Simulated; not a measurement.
# Sm3O: from a guess to a relaxed structure, part 3 of 3

The task: take a trial cell of Sm3O to zero force and stress.

DFT PBE, scalar-relativistic, plane waves, PAW; 4f electrons in the core of a trivalent norm-conserving potential. Earlier steps stand in the parts before.

### 4 Final relaxation

The end of the coarse run is made exact in the group found at a tolerance of 0.06 Å and reduced to its primitive cell.

input.yaml

```yaml
crystal:
  lattice:
    - [-1.9947325925, 1.9947325925, 6.5507906423]
    - [1.9947325925, -1.9947325925, 6.5507906423]
    - [1.9947325925, 1.9947325925, -6.5507906423]
  atoms:
    - { symbol: Sm, position: [0.75, 0.25, 0.5] }
    - { symbol: Sm, position: [0.25, 0.75, 0.5] }
    - { symbol: Sm, position: [0.5, 0.5, 0.0] }
    - { symbol: O, position: [0.0, 0.0, 0.0] }
basis:
  ecutwfc: 690
kpoints:
  mp_grid: { grid: [16, 16, 16] }
hamiltonian:
  xc: pbe
  pseudopotentials:
    kind: paw
    paw: { Sm: "pseudopotentials/pbe/nc/lanthanide_3plus/Sm.nc.paw" }
scf:
  occupations: { method: gaussian, width: 0.1 }
output:
  forces: true
  stress: true
  eigenvalues: true
relax:
  adjacent_minimum: "off"
  f_tol: 0.01
  max_steps: 80
  cell: { stress_tol: 0.05 }
```

Started as:

```
> dft run input.yaml --threads 1 --pin off --max-ram 2560MiB --backend cpu --events-out ev --progress --plain --runs-dir out
```

The program printed:

```text
Warning: RAYON_NUM_THREADS=1 ignored (pool sized by the plan → 1); use --threads N
basis.fft_grid_basis auto: the FFT boxes are laid along the combinations [[1, 0, 1], [0, 1, 1], [0, 0, 1]] of the cell's own vectors, 3.989, 3.989 and 7.132 Å long. The dense box has 36×36×64 points. Along the cell's own vectors, as sized, it would have 64×64×64, 3.16 times as many. Of the 16 symmetry operations that the crystal satisfies within crystal.symmetry.tolerance (time reversal apart; of a slab, those that keep its plane) the dense box along the cell's own vectors carries 16, and the one as laid loses 12 of those. basis.fft_grid_basis: typed keeps the cell's own vectors: state it where this run's energies or levels are differenced outside the engine with another run's, or held beside a run that keeps those vectors.
Sm: read from a norm-conserving record beside PAW files; such a site has no one-centre terms, and under a hybrid no exact exchange with its core (scaled_semilocal), whatever hamiltonian.pseudopotentials.frozen_core_exchange says
Engine: dft, x86_64-unknown-linux-gnu
Pseudopotentials: kind: paw
Pseudopotential: Sm, nc, valence charge 11, recommended cutoff 680.284656 eV (normal), <dir>
Pseudopotential: O, paw, valence charge 6, recommended cutoff 420 eV (normal), O.paw
Functional definition: PBE
  parameter kappa = 0.804
  parameter beta = 0.06672455060314922
  exchange = pbe_x(kappa = kappa, mu = beta*pi^2/3)
  correlation = pbe_c(beta = beta)
Crystal: 4 atoms, lattice volume = 104.261 Å³
Basis set: ecut = 690 eV, 4285 PW (Γ), FFT grids on a1+a3, a2+a3, a3, exchange–correlation on 72×72×128 points (8 copies of the dense FFT grid, shifted against one another)
Bands: 24, of which v1, the nominal top of the filled ones, is band 20 counted from 1 (19 counted from 0)
Symmetry: 16 space group operations
Space group: I4/mmm (ITA 139), of the structure as read, at distance tolerance 4.7e-5 Å
k-points: 349 of 4096
Non-local potential: Sm, projectors of the file, l = 0: 2, l = 1: 2, l = 2: 2, l = 3: 1
Non-local potential: O, projectors of the file, l = 0: 2, l = 1: 2, l = 2: 1
PAW form: soft (Blöchl's): semilocal exchange-correlation on the pseudo side does not see the compensation charge
PAW one-centre angular grid: O, 110 points (default); XC on 64 Gauss nodes
Initial density: superposition of atomic densities (chi_scale 0.1, normalization cell, long waves kept (reshape's long-wave potential 0.38 eV rms))
Initial wavefunctions: pseudopotential atomic-orbital guess
Functional: x = pbe(κ = 0.804, μ = 0.2195149727645171), c = pbe(β = 0.06672455060314922)
SCF iter   1: F=—  HF=-3869.596868 eV  |F-HF|=—  |Δ(HF+E_count)|=         —  Δρ=3.20e-1  dr2=3.45e2  ethr=3.10e-3  ⟨swp⟩=6.5  Hψ=41344  notcnv=0
preconditioner: auto → Kerker (q_TF=auto, 2.316 Å⁻¹)  [metal: Δε(μ)=0.006 eV  Ē_g=4.988 eV  σ=0.100 eV  W_gap=0.04  n_scr=24 (ndim 8)  ℏωp=14.1 eV  f_vac=0.000  D(μ)=3.04/eV (n_scr^D=24)]
SCF iter   2: F=—  HF=-3848.511449 eV  |F-HF|=—  |Δ(HF+E_count)|=    2.11e1  Δρ=2.29e-1  dr2=4.88e1  ethr=3.10e-3  ⟨swp⟩=5.2  Hψ=40815  notcnv=0  defer=34
SCF iter   3: F=—  HF=-3837.549317 eV  |F-HF|=—  |Δ(HF+E_count)|=    1.10e1  Δρ=5.99e-2  dr2=7.86e0  ethr=3.10e-3  ⟨swp⟩=4.3  Hψ=22176  notcnv=0  defer=22
SCF iter   4: F=—  HF=-3836.902935 eV  |F-HF|=—  |Δ(HF+E_count)|=   6.46e-1  Δρ=6.99e-2  dr2=9.02e0  ethr=3.10e-3  ⟨swp⟩=4.7  Hψ=22079  notcnv=0  defer=32
SCF iter   5: F=—  HF=-3835.978778 eV  |F-HF|=—  |Δ(HF+E_count)|=   9.24e-1  Δρ=1.51e-2  dr2=5.93e-1  ethr=3.10e-3  ⟨swp⟩=3.7  Hψ=19409  notcnv=0  defer=57
SCF iter   6: F=—  HF=-3835.877851 eV  |F-HF|=—  |Δ(HF+E_count)|=   1.01e-1  Δρ=7.60e-3  dr2=1.18e-1  ethr=1.52e-3  ⟨swp⟩=3.4  Hψ=17166  notcnv=0  defer=44
SCF iter   7: F=—  HF=-3835.862248 eV  |F-HF|=—  |Δ(HF+E_count)|=   1.56e-2  Δρ=8.02e-3  dr2=9.89e-2  ethr=3.02e-4  ⟨swp⟩=2.6  Hψ=13907  notcnv=0  defer=37
SCF iter   8: F=—  HF=-3835.851549 eV  |F-HF|=—  |Δ(HF+E_count)|=   1.07e-2  Δρ=2.41e-3  dr2=1.10e-2  ethr=2.54e-4  ⟨swp⟩=1.7  Hψ=9473  notcnv=0  defer=39
SCF iter   9: F=—  HF=-3835.851092 eV  |F-HF|=—  |Δ(HF+E_count)|=   4.58e-4  Δρ=6.11e-4  dr2=1.30e-3  ethr=2.83e-5  ⟨swp⟩=2.3  Hψ=14566  notcnv=0  defer=37
SCF iter  10: F=—  HF=-3835.851037 eV  |F-HF|=—  |Δ(HF+E_count)|=   5.46e-5  Δρ=6.28e-4  dr2=6.06e-4  ethr=3.33e-6  ⟨swp⟩=2.2  Hψ=12543  notcnv=0  defer=36
SCF iter  11: F=—  HF=-3835.850976 eV  |F-HF|=—  |Δ(HF+E_count)|=   6.06e-5  Δρ=6.42e-5  dr2=7.37e-6  ethr=1.55e-6  ⟨swp⟩=2.1  Hψ=10584  notcnv=0  defer=36
SCF iter  12: F=—  HF=-3835.851065 eV  |F-HF|=—  |Δ(HF+E_count)|=   8.88e-5  Δρ=1.71e-5  dr2=5.33e-7  ethr=1.89e-8  ⟨swp⟩=3.1  Hψ=16909  notcnv=0  defer=36
SCF iter  13: F=-3835.851065 eV  HF=-3835.851065 eV  |F-HF|=3.97e-10  |Δ(HF+E_count)|=   9.58e-9  Δρ=3.04e-6  dr2=1.04e-8  ethr=2.56e-10  ⟨swp⟩=13.4  Hψ=63846  notcnv=0
SCF 1 converged in 13 iterations: F = -3835.851065 eV  dr2 = 1.04e-8
relax step   1: F+E_penalty+E_count = -3835.85106504 eV  Δ(F+E_penalty+E_count) = +0.000e0 eV  max|allowed force component| = 1.301e-17 eV/Å  Δτ_max = 0.0000 Å  P = +0.401 GPa  Ω = 104.261 Å³  (13 SCF iters, dr2 threshold 1.00e-7 eV, accepted)
Crystal: 4 atoms, lattice volume = 106.433 Å³
Basis set: ecut = 690 eV, 4413 PW (Γ), FFT grids on a1+a3, a2+a3, a3, exchange–correlation on 72×72×128 points (8 copies of the dense FFT grid, shifted against one another)
Initial density: handed on by an earlier stage of this run
Initial wavefunctions: those handed on with the density
iter 1 solved again at ethr=2.98e-4 eV; its pass at ethr=3.10e-3 eV (dr2=1.16e-1 eV) is discarded
SCF iter   1: F=—  HF=-3835.864913 eV  |F-HF|=—  |Δ(HF+E_count)|=         —  Δρ=5.96e-3  dr2=1.17e-1  ethr=2.98e-4  ⟨swp⟩=1.9  Hψ=53890  notcnv=0
preconditioner: auto → Kerker (q_TF=auto, 2.308 Å⁻¹)  [metal: Δε(μ)=0.004 eV  Ē_g=3.098 eV  σ=0.100 eV  W_gap=0.02  n_scr=24 (ndim 8)  ℏωp=13.0 eV  f_vac=0.000  D(μ)=5.19/eV (n_scr^D=50)]
SCF iter   2: F=—  HF=-3835.854472 eV  |F-HF|=—  |Δ(HF+E_count)|=   1.04e-2  Δρ=1.92e-3  dr2=2.07e-2  ethr=2.98e-4  ⟨swp⟩=1.6  Hψ=8889  notcnv=0
SCF iter   3: F=—  HF=-3835.851978 eV  |F-HF|=—  |Δ(HF+E_count)|=   2.49e-3  Δρ=7.23e-4  dr2=1.42e-3  ethr=5.31e-5  ⟨swp⟩=1.6  Hψ=9350  notcnv=0
SCF iter   4: F=—  HF=-3835.851620 eV  |F-HF|=—  |Δ(HF+E_count)|=   3.58e-4  Δρ=1.59e-4  dr2=3.09e-5  ethr=3.63e-6  ⟨swp⟩=2.1  Hψ=13273  notcnv=0
SCF iter   5: F=—  HF=-3835.851714 eV  |F-HF|=—  |Δ(HF+E_count)|=   9.31e-5  Δρ=4.10e-5  dr2=1.43e-6  ethr=7.92e-8  ⟨swp⟩=2.6  Hψ=15476  notcnv=0
SCF iter   6: F=-3835.851714 eV  HF=-3835.851714 eV  |F-HF|=2.93e-8  |Δ(HF+E_count)|=   8.23e-7  Δρ=9.43e-6  dr2=9.71e-8  ethr=1.03e-9  ⟨swp⟩=9.3  Hψ=49873  notcnv=0
SCF 2 converged in 6 iterations: F = -3835.851714 eV  dr2 = 9.71e-8
relax step   2: F+E_penalty+E_count = -3835.85171435 eV  Δ(F+E_penalty+E_count) = -6.493e-4 eV  max|allowed force component| = 1.908e-17 eV/Å  Δτ_max = 0.0000 Å  P = -0.297 GPa  Ω = 106.433 Å³  energy of the carried Pulay correction = -3.881e-5 eV  (6 SCF iters, dr2 threshold 4.00e-7 eV, accepted)
Crystal: 4 atoms, lattice volume = 105.508 Å³
Basis set: ecut = 690 eV, 4333 PW (Γ), FFT grids on a1+a3, a2+a3, a3, exchange–correlation on 72×72×128 points (8 copies of the dense FFT grid, shifted against one another)
iter 1 solved again at ethr=5.21e-5 eV; its pass at ethr=3.10e-3 eV (dr2=2.03e-2 eV) is discarded
SCF iter   1: F=—  HF=-3835.854822 eV  |F-HF|=—  |Δ(HF+E_count)|=         —  Δρ=2.51e-3  dr2=2.00e-2  ethr=5.21e-5  ⟨swp⟩=2.3  Hψ=48550  notcnv=0
preconditioner: auto → Kerker (q_TF=auto, 2.311 Å⁻¹)  [metal: Δε(μ)=0.002 eV  Ē_g=3.052 eV  σ=0.100 eV  W_gap=0.01  n_scr=24 (ndim 8)  ℏωp=13.0 eV  f_vac=0.000  D(μ)=4.92/eV (n_scr^D=42)]
SCF iter   2: F=—  HF=-3835.853063 eV  |F-HF|=—  |Δ(HF+E_count)|=   1.76e-3  Δρ=8.40e-4  dr2=3.86e-3  ethr=5.14e-5  ⟨swp⟩=1.5  Hψ=8774  notcnv=0
SCF iter   3: F=—  HF=-3835.852581 eV  |F-HF|=—  |Δ(HF+E_count)|=   4.82e-4  Δρ=2.98e-4  dr2=2.26e-4  ethr=9.89e-6  ⟨swp⟩=1.9  Hψ=11019  notcnv=0
SCF iter   4: F=—  HF=-3835.852523 eV  |F-HF|=—  |Δ(HF+E_count)|=   5.80e-5  Δρ=6.88e-5  dr2=9.35e-6  ethr=5.78e-7  ⟨swp⟩=2.1  Hψ=12758  notcnv=0
SCF iter   5: F=—  HF=-3835.852609 eV  |F-HF|=—  |Δ(HF+E_count)|=   8.55e-5  Δρ=2.29e-5  dr2=4.33e-7  ethr=2.40e-8  ⟨swp⟩=2.4  Hψ=14755  notcnv=0
SCF iter   6: F=-3835.852609 eV  HF=-3835.852609 eV  |F-HF|=2.55e-8  |Δ(HF+E_count)|=   2.33e-7  Δρ=7.34e-6  dr2=4.63e-8  ethr=5.75e-10  ⟨swp⟩=8.3  Hψ=47092  notcnv=0
SCF 3 converged in 6 iterations: F = -3835.852609 eV  dr2 = 4.63e-8
relax step   3: F+E_penalty+E_count = -3835.85260893 eV  Δ(F+E_penalty+E_count) = -8.946e-4 eV  max|allowed force component| = 2.082e-17 eV/Å  Δτ_max = 0.0000 Å  P = -0.005 GPa  Ω = 105.508 Å³  energy of the carried Pulay correction = -2.237e-5 eV  (6 SCF iters, dr2 threshold 2.24e-7 eV, accepted)
Initial wavefunctions: pseudopotential atomic-orbital guess (no wavefunctions were taken with the density)
iter 1 solved again at ethr=4.05e-8 eV; its pass at ethr=3.10e-3 eV (dr2=1.58e-5 eV) is discarded
SCF iter   1: F=—  HF=-3835.852545 eV  |F-HF|=—  |Δ(HF+E_count)|=         —  Δρ=2.80e-5  dr2=6.00e-8  ethr=4.05e-8  ⟨swp⟩=5.4  Hψ=76008  notcnv=0
preconditioner: auto → Kerker (q_TF=auto, 2.311 Å⁻¹)  [metal: Δε(μ)=0.000 eV  Ē_g=3.071 eV  σ=0.100 eV  W_gap=0.00  n_scr=24 (ndim 8)  ℏωp=13.0 eV  f_vac=0.000  D(μ)=5.02/eV (n_scr^D=50)]
SCF iter   2: F=—  HF=-3835.852636 eV  |F-HF|=—  |Δ(HF+E_count)|=   9.11e-5  Δρ=1.39e-5  dr2=1.00e-8  ethr=1.54e-10  ⟨swp⟩=3.2  Hψ=18275  notcnv=0
SCF iter   3: F=—  HF=-3835.852639 eV  |F-HF|=—  |Δ(HF+E_count)|=   2.69e-6  Δρ=1.88e-6  dr2=1.05e-9  ethr=2.56e-11  ⟨swp⟩=2.2  Hψ=13149  notcnv=0
SCF iter   4: F=—  HF=-3835.852639 eV  |F-HF|=—  |Δ(HF+E_count)|=   3.66e-8  Δρ=4.97e-7  dr2=9.94e-11  ethr=2.70e-12  ⟨swp⟩=2.1  Hψ=13506  notcnv=0
iter 5 did not close the SCF: its close was put off for the readings that it lacked (scf_convergence_deferred on its scf_iter line)
SCF iter   5: F=-3835.852639 eV  HF=-3835.852639 eV  |F-HF|=1.00e-11  |Δ(HF+E_count)|=   2.89e-9  Δρ=7.54e-8  dr2=8.75e-12  ethr=1.00e-12  ⟨swp⟩=1.6  Hψ=9564  notcnv=0
SCF iter   6: F=-3835.852639 eV  HF=-3835.852639 eV  |F-HF|=4.55e-13  |Δ(HF+E_count)|=  1.36e-11  Δρ=1.95e-8  dr2=7.77e-13  ethr=1.00e-12  ⟨swp⟩=4.9  Hψ=38000  notcnv=0
SCF 4 converged in 6 iterations: F = -3835.852639 eV  dr2 = 7.77e-13
relax step   4: F+E_penalty+E_count = -3835.85263864 eV  Δ(F+E_penalty+E_count) = -2.971e-5 eV  max|allowed force component| = 1.388e-17 eV/Å  Δτ_max = 0.0000 Å  P = -0.003 GPa  Ω = 105.508 Å³  stress off target by 3.72e-3 GPa  SCF on the basis re-selected at this cell (its energy is not comparable with the rows above)  (6 SCF iters)
basis re-selected at this cell: Δ(F+E_penalty+E_count) = -2.971e-5 eV, ΔP = +0.002 GPa vs the last step (what re-selecting the basis moved, of the pressure what is left beyond the Pulay correction that the steps carried, after the strain that the cell walked since its last selection, with what the two solves' SCF thresholds leave and, on support functions, any second-order correction that the steps lacked; it is no measure of the basis error at this ecutwfc). This SCF's stress stands 3.72e-3 GPa from its target on what of the cell is left free (relax.cell.stress_tol is 5.00e-2 GPa) and its largest allowed force component is 1.39e-17 eV/Å (relax.f_tol is 1.00e-2 eV/Å): within both
SCF converged after 6 iterations
Free energy (F): -3835.852639 eV
Harris-Foulkes:  -3835.852639 eV  (|F-HF|=4.55e-13)
Internal energy: -3835.827540 eV  (E = F + TS)
E sigma→0 (E₀):  -3835.840089 eV
Entropy (-TS):   -0.025099 eV (-6.275 meV/atom)
Fermi energy:    10.629042 eV
--- Per-component energies (eV) ---
  E_band       = -268.442629
  E_kinetic    = 956.856925
  E_local      = -1797.348802  (includes V_loc(G=0)·N_el)
  E_nonlocal   = 146.819408
  E_hartree    = 558.024633
  E_xc         = -890.214585
  E_vxc        = -656.787696  (∫ρ·V_xc dr)
  E_paw        = -156.671115  (= ΣΔE_a)
  E_vpaw       = -34.031991  (= ΣTr[D̂ρ^β])
  E_aug_tail   = 0.000261  (compensation charges beyond the density's cutoff)
  E_ewald      = -2653.294265
  E_smearing   = -0.025099  (= −TS)
  E_closure    = 0.000000  (closes the sum)
  Σ components = -3835.852639   (vs F -3835.852639, Δ=0.00e0)
--- Forces (eV/Å), atoms counted from 1 ---
  atom   1  Sm    -0.00000000    -0.00000000    -0.00000000
  atom   2  Sm     0.00000000     0.00000000     0.00000000
  atom   3  Sm     0.00000000     0.00000000     0.00000000
  atom   4  O      0.00000000    -0.00000000    -0.00000000
  max |Σ_I F_I| component: 1.13e-28 eV/Å
--- Stress (GPa, compression-positive) ---
       -0.003718      -0.000000       0.000000
       -0.000000      -0.003718      -0.000000
        0.000000       0.000000      -0.001443
  P = ⅓ Tr σ = -0.0030 GPa (-0.030 kbar)
--- Band table (eV; the first three rows and the last of 349) ---
  k-point 0: bands = ["-31.6062", "-30.6179", "-29.6859", "-11.0550", "-11.0550", "-10.9252", "-10.8369", "-10.8369", "-10.0027", "-9.1240", "-8.2674", "-8.2674", "-6.6839", "7.1957", "7.3540", "7.8029", "7.8298", "7.8298", "9.2053", "9.4519", "10.5576", "11.2053", "11.2053", "12.1500"]
  k-point 1: bands = ["-31.6055", "-30.6009", "-29.7043", "-11.0813", "-10.9547", "-10.9172", "-10.8497", "-10.8432", "-9.9887", "-9.1419", "-8.4294", "-8.2544", "-6.6644", "7.2972", "7.3503", "7.7867", "7.7931", "7.8367", "9.3454", "9.6629", "10.7040", "11.0080", "11.3401", "12.3685"]
  k-point 2: bands = ["-31.6037", "-30.5520", "-29.7564", "-11.1514", "-10.8988", "-10.8826", "-10.8610", "-10.6633", "-9.9477", "-9.1922", "-8.8683", "-8.2171", "-6.6171", "7.1156", "7.4668", "7.6879", "8.0038", "8.0759", "9.5749", "10.4054", "10.6184", "11.1027", "11.7387", "11.9900"]
  k-point 348: bands = ["-31.6059", "-30.6183", "-29.6859", "-11.0647", "-11.0647", "-10.8556", "-10.8264", "-10.8264", "-10.0887", "-9.1235", "-8.2676", "-8.2676", "-6.6759", "6.9712", "7.2398", "7.8570", "7.8570", "8.6652", "9.2114", "9.8861", "10.3108", "10.5303", "10.5303", "10.9819"]
--- Relaxed structure (3 steps of the walk, 3 accepted, 1 SCFs on fresh bases) ---
  F+E_penalty+E_count = -3835.85263864 eV   max|allowed force component| = 1.388e-17 eV/Å   (the final SCF, on the basis selected at the relaxed cell)
  cell:  # Å, volume = 105.5081 Å³
    - [-1.9993688567593757, 1.9993688567593757, 6.598421844580023]
    - [1.9993688567593757, -1.9993688567593757, 6.598421844580023]
    - [1.9993688567593757, 1.9993688567593757, -6.598421844580023]
  atoms:
    - { symbol: Sm, position: [0.7499999999999999, 0.25000000000000006, 0.49999999999999994] }
    - { symbol: Sm, position: [0.25000000000000006, 0.7499999999999999, 0.49999999999999994] }
    - { symbol: Sm, position: [0.5, 0.5, -1.5202136588895373e-33] }
    - { symbol: O, position: [-3.168072579643588e-35, -1.6805870732014085e-33, -1.7122677989978444e-33] }
```

It took 7.4 min on 1 thread of Intel Xeon at 2.70GHz, shared host; peak memory 1.4 GiB.

The steps of the relaxation:

| step | energy from step 1 (eV/cell) | largest force component (eV/Å) | pressure (GPa) | volume (Å³) |
| --- | --- | --- | --- | --- |
| 1 | 0.0000 | 0.0000 | 0.40 | 104.26 |
| 2 | -0.0006 | 0.0000 | -0.30 | 106.43 |
| 3 | -0.0015 | 0.0000 | 0.00 | 105.51 |
| 4 | -0.0016 | 0.0000 | 0.00 | 105.51 |

Step 1 is the start. Step 4 repeats the geometry before it on a plane-wave basis chosen anew for that cell, so its energy need not be comparable with the rows above.

Lengths and angles in the start's conventional setting:

|  | before | after | change |
| --- | --- | --- | --- |
| a (Å) | 3.989 | 3.999 | +0.2 % |
| b (Å) | 3.989 | 3.999 | +0.2 % |
| c (Å) | 13.102 | 13.197 | +0.7 % |
| volume (Å³/atom) | 26.07 | 26.38 | +1.2 % |
| shortest distance (Å) | 2.821 | 2.828 | +0.2 % |
| space group (0.01 Å) | I4/mmm | I4/mmm | same |

The run keeps the 16 symmetry operations of the start, so it could not have lowered the symmetry.

### 5 Changed: xc rpbe, accuracy low, ecutwfc left out

input.yaml

```yaml
crystal:
  lattice:
    - [-1.9993688568, 1.9993688568, 6.5984218446]
    - [1.9993688568, -1.9993688568, 6.5984218446]
    - [1.9993688568, 1.9993688568, -6.5984218446]
  atoms:
    - { symbol: Sm, position: [0.75, 0.25, 0.5] }
    - { symbol: Sm, position: [0.25, 0.75, 0.5] }
    - { symbol: Sm, position: [0.5, 0.5, 0.0] }
    - { symbol: O, position: [0.0, 0.0, 0.0] }
kpoints:
  mp_grid: { grid: [16, 16, 16] }
hamiltonian:
  xc: rpbe
  pseudopotentials:
    kind: paw
    paw: { Sm: "pseudopotentials/pbe/nc/lanthanide_3plus/Sm.nc.paw" }
scf:
  occupations: { method: gaussian, width: 0.1 }
output:
  forces: true
  eigenvalues: true
  stress: true
accuracy: low
```

Started as:

```
> dft run input.yaml --threads 1 --pin off --max-ram 2560MiB --backend cpu --events-out ev --progress --plain --runs-dir out
```

The program printed, shortened:

```text
Warning: RAYON_NUM_THREADS=1 ignored (pool sized by the plan → 1); use --threads N
[...]
Sm: read from a norm-conserving record beside PAW files; such a site has no one-centre terms, and under a hybrid no exact exchange with its core (scaled_semilocal), whatever hamiltonian.pseudopotentials.frozen_core_exchange says
[...]
Pseudopotentials: kind: paw
Pseudopotential: Sm, nc, valence charge 11, recommended cutoff 680.284656 eV (normal), <dir>
[...]
  atom   1  Sm     0.00000000     0.00000000     0.00000000
  atom   2  Sm     0.00000000    -0.00000000     0.00000000
  atom   3  Sm     0.00000000     0.00000000     0.00000000
  atom   4  O      0.00000000     0.00000000     0.00000000
[...]
--- Stress (GPa, compression-positive) ---
        2.155975       0.000000       0.000000
        0.000000       2.155975       0.000000
       -0.000000      -0.000000       1.450751
  P = ⅓ Tr σ = 1.9209 GPa (19.209 kbar)
--- Band table (eV; the first three rows and the last of 349) ---
[... band rows left out ...]
[...]
```

Wall time 2.2 min (1 thread of Intel Xeon at 2.70GHz, shared host); peak memory 1.3 GiB.

| run | ending | energy change | pressure (GPa) | gap (eV) | force (eV/Å) | cycles | time |
| --- | --- | --- | --- | --- | --- | --- | --- |
| step 4 | converged | - | 0.0 | 0.00 | 0.00 | - | 7.4 min |
| variant | converged | not comparable | 1.9 | 0.00 | 0.00 | 13 | 2.2 min |

A change of functional puts the total energy on another scale; the pressure goes from 0.0 to 1.9 GPa. The accuracy level and cutoff changed too.

### 6 Outcome

This closing draws on all 3 parts. Changes of volume or cell count from the first structure of part 1.

| quantity | value |
| --- | --- |
| symmetry at the end (tolerance 0.05 Å) | space group I4/mmm (No. 139) |
| conventional cell | a = 3.999 Å, b = 3.999 Å, c = 13.197 Å, α = 90.00°, β = 90.00°, γ = 90.00° |
| volume | 26.38 Å³/atom |
| energy over the elements (uncorrected; H, N, O, F and Cl as molecules) | -0.05 eV/atom |
| gap on the mesh | none (metal) |

The space group I4/mmm (No. 139) is kept, and the volume per atom shrinks by 13.8 % from the first guess. The formation energy of this structure is too near zero to say whether it is bound against the elements. No finished test with a distortion of lower symmetry is shown, so the end may be a saddle point. Spin-orbit coupling is left out for Sm. The final runs have no spin polarisation, so a magnetic state may lie lower. The lanthanide's 4f electrons sit in the core of its potential, so it is trivalent by construction and shows no f bands or moments.

